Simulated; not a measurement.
# C₅H₉CuN₂O: one molecule under many settings, part 2 of 2

Gaussian basis; the settings change from run to run. The steps go on from the part before.

## Step 7: RPBE/aug-pcseg-2

Set apart from the defaults: charge +1, multiplicity 2, atoms shaken by 0.08 Å, a grid of angular degree 11, D3(BJ) with three-body dispersion, high accuracy.

Contents of in.yaml:

```yaml
crystal:
  periodic: [false, false, false]
  atoms:
    - {symbol: C, position_ang: [2.003865, -1.287460, -0.856413]}
    - {symbol: N, position_ang: [0.800352, -0.215480, -0.880459]}
    - {symbol: C, position_ang: [0.616610, 0.798060, -1.728365]}
    - {symbol: C, position_ang: [-0.482960, 1.423873, -1.337051]}
    - {symbol: N, position_ang: [-0.773841, 0.748593, -0.137892]}
    - {symbol: C, position_ang: [-1.857346, 1.271566, 0.703078]}
    - {symbol: C, position_ang: [0.017980, -0.190101, 0.126440]}
    - {symbol: Cu, position_ang: [-0.019903, -1.309544, 1.633172]}
    - {symbol: O, position_ang: [-0.105160, -2.308532, 3.082318]}
    - {symbol: H, position_ang: [2.864046, -0.759431, -1.084655]}
    - {symbol: H, position_ang: [1.691483, -1.715522, -1.846258]}
    - {symbol: H, position_ang: [1.885119, -1.866917, 0.047377]}
    - {symbol: H, position_ang: [1.159338, 0.868533, -2.548309]}
    - {symbol: H, position_ang: [-1.076154, 2.141535, -1.695658]}
    - {symbol: H, position_ang: [-1.958654, 0.536527, 1.608862]}
    - {symbol: H, position_ang: [-2.830070, 1.166640, 0.320432]}
    - {symbol: H, position_ang: [-1.898040, 2.299711, 1.130404]}
    - {symbol: H, position_ang: [0.448813, -2.001130, 4.045530]}
basis:
  gaussian: {orbitals: aug-pcseg-2, final_grid: {core_spheres: 5, valence_spheres: 4, degree: 11}}
total_charge: 1
magnetization: {spin_polarized: true, initial_magnetization: 1}
hamiltonian: {xc: {name: RPBE}, dispersion: d3bjatm}
accuracy: high
output: {forces: true}
```

Command:

```
> dft run in.yaml --threads 4 --pin off --events-out ev --progress --plain --max-ram 66560MiB --backend cuda --devices 0, --max-vram 37GiB
```

Log:

```text
Functional definition: RPBE
  name "RPBE"
  cite "Hammer, Hansen & Nørskov, Phys. Rev. B 59, 7413 (1999) doi:10.1103/PhysRevB.59.7413"
  cite "Perdew, Burke & Ernzerhof, Phys. Rev. Lett. 77, 3865 (1996) doi:10.1103/PhysRevLett.77.3865"
  parameter kappa = 0.804
  parameter beta = 0.06672455060314922
  exchange = rpbe_x(kappa = kappa, mu = beta*pi^2/3)
  correlation = pbe_c(beta = beta)
9797 factors; integrals over basis functions are off by at most 9.1e-9 eV
mean field evaluation 1: about -54963.6606 eV, gradient 8.6e1 eV
mean field evaluation 2: about -54839.4072 eV, gradient 1.7e2 eV
mean field evaluation 4: about -54987.1937 eV, gradient 5.8e1 eV
mean field evaluation 8: about -54994.4141 eV, gradient 1.0e1 eV
mean field evaluation 16: about -54994.8462 eV, gradient 8.1e-2 eV
mean field evaluation 32: about -54990.1898 eV, gradient 2.6e1 eV
mean field evaluation 64: about -54994.3536 eV, gradient 7.6e0 eV
mean field evaluation 96: about -54994.8315 eV, gradient 4.4e-1 eV
mean field -54994.88946541 eV, -2021.0249109789 hartree, gradient 3.0e-8 eV, S^2 0.753293; 8 other end points of the search recorded, 1 dependent functions left out
the calculation of the forces begins
reference -54994.88948159 eV, -2021.0249115734 hartree; 45, 44 occupied and 610, 611 virtual orbitals, 9797 factors
Total energy: -54997.22689189 eV, -2021.1108098176 hartree
Atom 0 at     2.003865    -1.287460    -0.856413 Å, force    -4.494192     1.262016    -3.052703 eV/Å
Atom 1 at     0.800352    -0.215480    -0.880459 Å, force     6.583552    -3.677062    -0.665461 eV/Å
Atom 2 at     0.616610     0.798060    -1.728365 Å, force    -0.418217    -0.421541    -0.079153 eV/Å
Atom 3 at    -0.482960     1.423873    -1.337051 Å, force     0.502578    -1.897459     2.685167 eV/Å
Atom 4 at    -0.773841     0.748593    -0.137892 Å, force    -6.146303     6.969065    -0.337101 eV/Å
Atom 5 at    -1.857346     1.271566     0.703078 Å, force    -0.272936    -1.802067     3.572288 eV/Å
Atom 6 at     0.017980    -0.190101     0.126440 Å, force    -0.046226    -3.640932     4.068340 eV/Å
Atom 7 at    -0.019903    -1.309544     1.633172 Å, force     0.209955     0.039024     0.358855 eV/Å
Atom 8 at    -0.105160    -2.308532     3.082318 Å, force     2.054790     0.686268     4.317623 eV/Å
Atom 9 at     2.864046    -0.759431    -1.084655 Å, force     2.182178     1.064214     0.375867 eV/Å
Atom 10 at     1.691483    -1.715522    -1.846258 Å, force     0.763034    -1.000515     1.056220 eV/Å
Atom 11 at     1.885119    -1.866917     0.047377 Å, force     0.330593    -0.360464     0.075175 eV/Å
Atom 12 at     1.159338     0.868533    -2.548309 Å, force     2.476323     0.536454    -3.708848 eV/Å
Atom 13 at    -1.076154     2.141535    -1.695658 Å, force    -2.010578     2.798601    -1.307954 eV/Å
Atom 14 at    -1.958654     0.536527     1.608862 Å, force     0.657819     1.245656    -1.385185 eV/Å
Atom 15 at    -2.830070     1.166640     0.320432 Å, force    -1.394002    -0.427408    -1.548450 eV/Å
Atom 16 at    -1.898040     2.299711     1.130404 Å, force     1.292884    -0.341083    -0.506418 eV/Å
Atom 17 at     0.448813    -2.001130     4.045530 Å, force    -2.271255    -1.032768    -3.918261 eV/Å
Dipole moment:     0.232600     0.388417    -0.226439 e Å
```

Wall time 55 s (1 × H100 (card shared with other runs) with 4 threads of AMD EPYC 7R13, shared host); peak host memory 2.5 GiB.

Largest force 9.298 eV/Å, ⟨S²⟩ 0.753.

## Step 8: B3LYP/cc-pVTZ-DK

This run has D3(BJ) with three-body dispersion, high accuracy.

Contents of in.yaml:

```yaml
crystal:
  periodic: [false, false, false]
  atoms:
    - {symbol: C, position_ang: [1.864628, -1.225974, -0.995903]}
    - {symbol: N, position_ang: [0.812136, -0.245546, -0.868450]}
    - {symbol: C, position_ang: [0.528843, 0.720410, -1.802881]}
    - {symbol: C, position_ang: [-0.515567, 1.426957, -1.319581]}
    - {symbol: N, position_ang: [-0.835896, 0.868784, -0.106105]}
    - {symbol: C, position_ang: [-1.904523, 1.326620, 0.750338]}
    - {symbol: C, position_ang: [-0.023344, -0.170442, 0.192681]}
    - {symbol: Cu, position_ang: [-0.043325, -1.253074, 1.721490]}
    - {symbol: O, position_ang: [-0.119753, -2.370294, 3.121160]}
    - {symbol: H, position_ang: [2.834363, -0.733651, -1.086490]}
    - {symbol: H, position_ang: [1.694911, -1.856352, -1.870428]}
    - {symbol: H, position_ang: [1.856236, -1.844766, -0.099786]}
    - {symbol: H, position_ang: [1.083001, 0.824031, -2.720341]}
    - {symbol: H, position_ang: [-1.047891, 2.266513, -1.733493]}
    - {symbol: H, position_ang: [-1.929500, 0.682010, 1.627737]}
    - {symbol: H, position_ang: [-2.861903, 1.264989, 0.230234]}
    - {symbol: H, position_ang: [-1.727795, 2.357047, 1.063676]}
    - {symbol: H, position_ang: [0.335380, -2.037253, 3.896164]}
basis:
  gaussian: {orbitals: cc-pVTZ-DK}
hamiltonian: {xc: {name: B3LYP}, dispersion: d3bjatm}
accuracy: high
```

Same command.

Log:

```text
Functional definition: B3LYP
  name "B3LYP"
  cite "Stephens, Devlin, Chabalowski & Frisch, J. Phys. Chem. 98, 11623 (1994) doi:10.1021/j100096a001"
  cite "Becke, Phys. Rev. A 38, 3098 (1988) doi:10.1103/PhysRevA.38.3098"
  cite "Lee, Yang & Parr, Phys. Rev. B 37, 785 (1988) doi:10.1103/PhysRevB.37.785"
  cite "Vosko, Wilk & Nusair, Can. J. Phys. 58, 1200 (1980) doi:10.1139/p80-159"
  parameter a0 = 0.2
  parameter ax = 0.72
  parameter ac = 0.81
  exchange = (1 - a0 - ax)*slater_x + ax*b88_x + a0*exact_x
  correlation = (1 - ac)*vwn_rpa_c + ac*lyp_c
7913 factors; integrals over basis functions are off by at most 7.4e-8 eV
mean field evaluation 1: about -55382.5440 eV, gradient 9.9e1 eV
mean field evaluation 2: about -55210.2825 eV, gradient 3.8e2 eV
mean field evaluation 4: about -55398.0282 eV, gradient 4.1e1 eV
mean field evaluation 8: about -55399.5691 eV, gradient 7.3e-1 eV
mean field evaluation 16: about -55399.9071 eV, gradient 7.3e-3 eV
mean field -55399.90710560 eV, -2035.9090347252 hartree, gradient 9.1e-8 eV, S^2 0.000000; 0 other end points of the search recorded, 0 dependent functions left out
reference -55399.90716198 eV, -2035.9090367970 hartree; 45, 45 occupied and 389, 389 virtual orbitals, 7913 factors
Total energy: -55400.74169749 eV, -2035.9397054114 hartree
Relativity: scalar
```

Wall time 19 s (1 × H100 (card shared with other runs) with 4 threads of AMD EPYC 7R13, shared host); peak host memory 1.9 GiB.

## Step 9: r2SCANh/aug-pcseg-2

This run has charge -1, multiplicity 2, atoms shaken by 0.15 Å, high accuracy.

Contents of in.yaml:

```yaml
crystal:
  periodic: [false, false, false]
  atoms:
    - {symbol: C, position_ang: [1.844554, -1.386146, -1.084734]}
    - {symbol: N, position_ang: [0.747076, -0.117726, -1.118151]}
    - {symbol: C, position_ang: [0.541299, 0.840208, -1.798452]}
    - {symbol: C, position_ang: [-0.521702, 1.398542, -1.436679]}
    - {symbol: N, position_ang: [-0.722249, 0.855770, -0.070295]}
    - {symbol: C, position_ang: [-1.765859, 1.142708, 0.920850]}
    - {symbol: C, position_ang: [-0.043161, -0.374762, 0.180085]}
    - {symbol: Cu, position_ang: [0.355570, -1.206995, 1.795722]}
    - {symbol: O, position_ang: [-0.338538, -2.470429, 3.289192]}
    - {symbol: H, position_ang: [2.952561, -0.693176, -1.277162]}
    - {symbol: H, position_ang: [1.791981, -1.874765, -1.631247]}
    - {symbol: H, position_ang: [1.752998, -1.956350, -0.327290]}
    - {symbol: H, position_ang: [1.079275, 0.675082, -2.916228]}
    - {symbol: H, position_ang: [-1.114961, 2.266935, -1.564744]}
    - {symbol: H, position_ang: [-2.124082, 0.686908, 1.633116]}
    - {symbol: H, position_ang: [-3.028012, 1.033970, 0.184479]}
    - {symbol: H, position_ang: [-1.678727, 2.286938, 0.987069]}
    - {symbol: H, position_ang: [0.178393, -2.106542, 3.956548]}
basis:
  gaussian: {orbitals: aug-pcseg-2}
total_charge: -1
magnetization: {spin_polarized: true, initial_magnetization: 1}
hamiltonian: {xc: {name: r2SCANh}}
accuracy: high
output: {forces: true}
```

The command is unchanged.

Log:

```text
Functional definition: r2SCANh
  name "r2SCANh"
  cite "Bursch, Neugebauer, Ehlert & Grimme, J. Chem. Phys. 156, 134105 (2022) doi:10.1063/5.0086040"
  cite "Furness, Kaplan, Ning, Perdew & Sun, J. Phys. Chem. Lett. 11, 8208 (2020) doi:10.1021/acs.jpclett.0c02405"
  cite "Furness, Kaplan, Ning, Perdew & Sun, J. Phys. Chem. Lett. 11, 9248 (2020) doi:10.1021/acs.jpclett.0c03077"
  parent r2scan
  parameter a = 0.1
  parameter k0 = 0.174
  parameter k1 = 0.065
  parameter a1 = 4.9479
  exchange = (1 - a)*r2scan_x(k0 = k0, k1 = k1, a1 = a1) + a*exact_x
  correlation = r2scan_c
9861 factors; integrals over basis functions are off by at most 1.2e-8 eV
mean field evaluation 1: about -54956.4414 eV, gradient 8.0e1 eV
mean field evaluation 2: about -54727.5838 eV, gradient 2.1e2 eV
mean field evaluation 4: about -54981.1041 eV, gradient 2.9e1 eV
mean field evaluation 8: about -54984.3482 eV, gradient 7.2e-1 eV
mean field evaluation 16: about -54984.5556 eV, gradient 2.0e-2 eV
mean field evaluation 32: about -54984.5556 eV, gradient 2.3e-4 eV
mean field evaluation 64: about -54984.2119 eV, gradient 5.4e0 eV
mean field evaluation 96: about -54984.5346 eV, gradient 3.7e-1 eV
mean field -54984.55559032 eV, -2020.6451480738 hartree, gradient 9.5e-8 eV, S^2 0.765967; 10 other end points of the search recorded, 0 dependent functions left out
the calculation of the forces begins
reference -54984.55565441 eV, -2020.6451504292 hartree; 46, 45 occupied and 610, 611 virtual orbitals, 9861 factors
Total energy: -54984.55565441 eV, -2020.6451504292 hartree
Atom 0 at     1.844554    -1.386146    -1.084734 Å, force     5.466418    32.467414    19.930244 eV/Å
Atom 1 at     0.747076    -0.117726    -1.118151 Å, force     5.820049   -16.079416    10.240383 eV/Å
Atom 2 at     0.541299     0.840208    -1.798452 Å, force     4.956035     1.892700   -12.091132 eV/Å
Atom 3 at    -0.521702     1.398542    -1.436679 Å, force    -7.114529     4.448760     5.681992 eV/Å
Atom 4 at    -0.722249     0.855770    -0.070295 Å, force    -2.014973    -2.466970     3.011479 eV/Å
Atom 5 at    -1.765859     1.142708     0.920850 Å, force     0.295023     8.866728   -12.811334 eV/Å
Atom 6 at    -0.043161    -0.374762     0.180085 Å, force     1.084022     4.071725    -4.267669 eV/Å
Atom 7 at     0.355570    -1.206995     1.795722 Å, force    -1.380150    -1.361648     0.949344 eV/Å
Atom 8 at    -0.338538    -2.470429     3.289192 Å, force    -0.300294     0.409927    -3.025229 eV/Å
Atom 9 at     2.952561    -0.693176    -1.277162 Å, force    -3.058376    -2.685932     1.119119 eV/Å
Atom 10 at     1.791981    -1.874765    -1.631247 Å, force    -3.265244   -23.415797   -29.239938 eV/Å
Atom 11 at     1.752998    -1.956350    -0.327290 Å, force    -0.495083    -2.359815     6.607777 eV/Å
Atom 12 at     1.079275     0.675082    -2.916228 Å, force    -1.540152     1.560812     2.818279 eV/Å
Atom 13 at    -1.114961     2.266935    -1.564744 Å, force     0.103606     0.613217    -0.854439 eV/Å
Atom 14 at    -2.124082     0.686908     1.633116 Å, force    -1.765905    -5.485433     7.555194 eV/Å
Atom 15 at    -3.028012     1.033970     0.184479 Å, force     2.675654     0.443551     1.538565 eV/Å
Atom 16 at    -1.678727     2.286938     0.987069 Å, force    -0.744705    -1.672565     0.813661 eV/Å
Atom 17 at     0.178393    -2.106542     3.956548 Å, force     1.278603     0.752741     2.023705 eV/Å
Dipole moment:     0.967069     0.666708    -1.056764 e Å
```

Wall time 81 s (1 × H100 (card shared with other runs) with 4 threads of AMD EPYC 7R13, shared host); peak host memory 2.9 GiB.

Largest force 38.487 eV/Å, ⟨S²⟩ 0.766.

## Step 10: SVWN5/6-31G

Set apart from the defaults: atoms shaken by 0.08 Å.

Contents of in.yaml:

```yaml
crystal:
  periodic: [false, false, false]
  atoms:
    - {symbol: C, position_ang: [1.812640, -1.326327, -1.046701]}
    - {symbol: N, position_ang: [0.813119, -0.195965, -0.853009]}
    - {symbol: C, position_ang: [0.562107, 0.838883, -1.792690]}
    - {symbol: C, position_ang: [-0.457766, 1.382868, -1.332951]}
    - {symbol: N, position_ang: [-0.820267, 0.857221, -0.041362]}
    - {symbol: C, position_ang: [-1.797803, 1.265742, 0.601843]}
    - {symbol: C, position_ang: [-0.117618, -0.214368, 0.209512]}
    - {symbol: Cu, position_ang: [-0.017006, -1.307372, 1.589431]}
    - {symbol: O, position_ang: [-0.036798, -2.498039, 3.135037]}
    - {symbol: H, position_ang: [2.992387, -0.715768, -1.187040]}
    - {symbol: H, position_ang: [1.759151, -1.997606, -1.915121]}
    - {symbol: H, position_ang: [1.910688, -1.872984, -0.134402]}
    - {symbol: H, position_ang: [1.182549, 0.778346, -2.731573]}
    - {symbol: H, position_ang: [-1.030927, 2.221494, -1.760294]}
    - {symbol: H, position_ang: [-1.945688, 0.696938, 1.566870]}
    - {symbol: H, position_ang: [-2.855976, 1.225327, 0.121552]}
    - {symbol: H, position_ang: [-1.699350, 2.400774, 0.987279]}
    - {symbol: H, position_ang: [0.292471, -2.012462, 3.986229]}
basis:
  gaussian: {orbitals: 6-31G}
hamiltonian: {xc: {name: SVWN5}}
output: {forces: true}
```

Command:

```
> dft run in.yaml --threads 4 --pin off --events-out ev --progress --plain --max-ram 66560MiB --backend cpu
```

Log:

```text
Functional definition: SVWN5
  name "SVWN5"
  cite "Dirac, Proc. Camb. Phil. Soc. 26, 376 (1930) doi:10.1017/S0305004100016108"
  cite "Slater, Phys. Rev. 81, 385 (1951) doi:10.1103/PhysRev.81.385"
  cite "Vosko, Wilk & Nusair, Can. J. Phys. 58, 1200 (1980) doi:10.1139/p80-159"
  exchange = slater_x
  correlation = vwn5_c
1957 factors; their error is unknown
mean field evaluation 1: about -54806.9367 eV, gradient 8.6e1 eV
mean field evaluation 2: about -54677.3040 eV, gradient 1.9e2 eV
mean field evaluation 4: about -54822.8833 eV, gradient 1.9e1 eV
mean field evaluation 8: about -54823.9476 eV, gradient 1.8e0 eV
mean field evaluation 16: about -54823.8566 eV, gradient 4.3e-2 eV
mean field -54823.85662628 eV, -2014.7395700712 hartree, gradient 1.9e-5 eV, S^2 0.000000; 0 other end points of the search recorded, 0 dependent functions left out
the calculation of the forces begins
reference -54823.85667432 eV, -2014.7395718367 hartree; 45, 45 occupied and 74, 74 virtual orbitals, 1957 factors
Total energy: -54823.85667432 eV, -2014.7395718367 hartree
Atom 0 at     1.812640    -1.326327    -1.046701 Å, force     2.964397     4.482205    -0.644299 eV/Å
Atom 1 at     0.813119    -0.195965    -0.853009 Å, force     1.534633    -3.324241    -0.152462 eV/Å
Atom 2 at     0.562107     0.838883    -1.792690 Å, force     6.802218    -5.973495    -2.252117 eV/Å
Atom 3 at    -0.457766     1.382868    -1.332951 Å, force    -7.095768     5.723263     2.688168 eV/Å
Atom 4 at    -0.820267     0.857221    -0.041362 Å, force     6.219585    -1.421989    -8.087699 eV/Å
Atom 5 at    -1.797803     1.265742     0.601843 Å, force   -10.375708     5.779767     7.533956 eV/Å
Atom 6 at    -0.117618    -0.214368     0.209512 Å, force     3.927422    -2.351247    -0.389105 eV/Å
Atom 7 at    -0.017006    -1.307372     1.589431 Å, force    -0.442792    -1.388119     2.153612 eV/Å
Atom 8 at    -0.036798    -2.498039     3.135037 Å, force     0.652099     2.575480    -1.086127 eV/Å
Atom 9 at     2.992387    -0.715768    -1.187040 Å, force    -3.194564    -1.766129     0.376013 eV/Å
Atom 10 at     1.759151    -1.997606    -1.915121 Å, force    -0.746127     0.218454    -0.203214 eV/Å
Atom 11 at     1.910688    -1.872984    -0.134402 Å, force    -0.315214    -0.526990     1.203200 eV/Å
Atom 12 at     1.182549     0.778346    -2.731573 Å, force    -0.893732     0.683391     0.928561 eV/Å
Atom 13 at    -1.030927     2.221494    -1.760294 Å, force     0.075287    -0.251946     0.417165 eV/Å
Atom 14 at    -1.945688     0.696938     1.566870 Å, force     0.300342     0.131670    -0.568356 eV/Å
Atom 15 at    -2.855976     1.225327     0.121552 Å, force     1.327439     0.016611     0.202844 eV/Å
Atom 16 at    -1.699350     2.400774     0.987279 Å, force    -0.216780    -1.835071    -0.717286 eV/Å
Atom 17 at     0.292471    -2.012462     3.986229 Å, force    -0.522737    -0.771615    -1.402852 eV/Å
Dipole moment:     0.122075     1.059994    -1.156550 e Å
```

Wall time 1.4 s (4 threads of AMD EPYC 7R13, shared host).

Largest force 14.065 eV/Å, dipole 7.56 D.

## Step 11: The runs in one table

| level | charge | multiplicity | geometry | functions | energy (eV) | time |
| --- | --- | --- | --- | --- | --- | --- |
| B2PLYP/pcseg-2 | 1 | 2 | shaken | 422 | -54978.654 | 32 s |
| PBEsol/cc-pVTZ | 0 | 1 | relaxed | 434 | -54910.016 | 7 s |
| LC-wPBE/def2-TZVPP | 0 | 1 | relaxed | 438 | -54992.156 | 12 s |
| PBE0/6-31G* | 0 | 1 | relaxed | 174 | -54973.972 | 4.2 s |
| LC-wPBE/x2c-TZVPPall | 0 | 1 | scaled | 438 | -55385.537 | 12 s |
| RPBE/aug-pcseg-2 | 1 | 2 | shaken | 656 | -54997.227 | 55 s |
| B3LYP/cc-pVTZ-DK | 0 | 1 | relaxed | 434 | -55400.742 | 19 s |
| r2SCANh/aug-pcseg-2 | -1 | 2 | shaken | 656 | -54984.556 | 81 s |
| SVWN5/6-31G | 0 | 1 | shaken | 119 | -54823.857 | 1.4 s |

## Step 12: Results

What follows sums up all 2 parts.

| quantity | value |
| --- | --- |
| runs | 9 |
| quickest | SVWN5/6-31G, 1.4 s |
| slowest | r2SCANh/aug-pcseg-2, 81 s |
| spread of total energies, same state and geometry | 490.7 eV |
| dipole, same state and geometry | 7.94 to 8.71 D |

What this shows: Run time spans a factor of 58, from SVWN5/6-31G to r2SCANh/aug-pcseg-2. The jobs differ in tasks and options as well as level. The totals spread over 491 eV; they can't be compared across methods or bases. Some of these runs are scalar-relativistic and others not, which shifts the totals of all-electron atoms past neon by several eV an atom and more; core potentials, where a basis has them, take the core out of the total altogether. At the PBE0-D4/def2-TZVP geometry and in the same state, the sound runs without point charges leave forces up to 1.39 eV/Å (PBE0/6-31G*), against 14.1 eV/Å where the atoms were moved.
